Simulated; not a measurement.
# Cu2Hg: one candidate of a structure search

Where does this trial cell of Cu2Hg go when cell and atoms are let free?

Method: DFT PBE, scalar-relativistic, plane waves, PAW.

## Step 1: The system as given

Symmetry: P4_2/mnm, No. 136, tetragonal system. The conventional cell has a = 5.248 Å, b = 5.248 Å, c = 3.818 Å, α = 90.00°, β = 90.00°, γ = 90.00°. Cu (site symmetry m2m) has 3 Hg at 2.27 to 2.39 Å as nearest neighbours. Hg (site symmetry mmm) is surrounded by 6 Cu at 2.27 to 2.39 Å.

Coordinates:

```xyz
6
Lattice="5.2485 0.0000 0.0000 0.0000 5.2485 0.0000 0.0000 0.0000 3.8180" Properties=species:S:1:pos:R:3 pbc="T T T"
Cu    1.6061    1.6061    0.0000
Cu    3.6424    3.6424    0.0000
Cu    4.2303    1.0182    1.9090
Cu    1.0182    4.2303    1.9090
Hg    0.0000    0.0000    0.0000
Hg    2.6242    2.6242    1.9090
```

A structure generator made this guess: species swapped into a database cell of HgF2 (P4_2/mnm, No. 136), with Cu on the F sites. The dimensions are guesses.

## Step 2: The guess as it stands, on a coarse mesh

Input file input.yaml:

```yaml
crystal:
  lattice:
    - [5.24848351, 0.0, 0.0]
    - [0.0, 5.24848351, 0.0]
    - [0.0, 0.0, 3.81800317]
  atoms:
    - { symbol: Cu, position: [0.30600828, 0.30600828, 0.0] }
    - { symbol: Cu, position: [0.69399172, 0.69399172, 0.0] }
    - { symbol: Cu, position: [0.80600828, 0.19399172, 0.5] }
    - { symbol: Cu, position: [0.19399172, 0.80600828, 0.5] }
    - { symbol: Hg, position: [0.0, 0.0, 0.0] }
    - { symbol: Hg, position: [0.5, 0.5, 0.5] }
basis:
  ecutwfc: 420
kpoints:
  mp_grid: { grid: [4, 4, 4] }
hamiltonian:
  xc: pbe
scf:
  occupations: { method: gaussian, width: 0.1 }
  lower_state_search: "off"
output:
  forces: true
  stress: true
  eigenvalues: true
```

Run with:

```bash
dft run input.yaml --threads 1 --pin off --max-ram 2560MiB --backend cpu --events-out ev --progress --plain --runs-dir out
```

What it wrote, shortened:

```text
[...]
SCF converged after 7 iterations
Free energy (F): -54121.187051 eV
[...]
E sigma→0 (E₀):  -54121.181880 eV
Entropy (-TS):   -0.010342 eV (-1.724 meV/atom)
Fermi energy:    13.914964 eV
[...]
--- Forces (eV/Å), atoms counted from 1 ---
  atom   1  Cu     0.94729793     0.94729793     0.00000000
  atom   2  Cu    -0.94729793    -0.94729793     0.00000000
  atom   3  Cu     0.94729793    -0.94729793     0.00000000
  atom   4  Cu    -0.94729793     0.94729793     0.00000000
  atom   5  Hg     0.00000000    -0.00000000     0.00000000
  atom   6  Hg     0.00000000     0.00000000     0.00000000
[...]
--- Stress (GPa, compression-positive) ---
       24.081819       0.000000       0.000000
        0.000000      24.081819       0.000000
        0.000000       0.000000      27.140614
  P = ⅓ Tr σ = 25.1014 GPa (251.014 kbar)
--- Band table (eV; the first three rows and the last of 18) ---
[...]
```

Run time: 9.2 s. Hardware: 1 thread of Arm Neoverse V1, shared host; peak memory 0.41 GiB.

The probe gives pressure 25.1 GPa, largest force 1.34 eV/Å, gap on this mesh none (metal). A cheap, loose relaxation comes first.

(Part 1 of 3 ends here.)
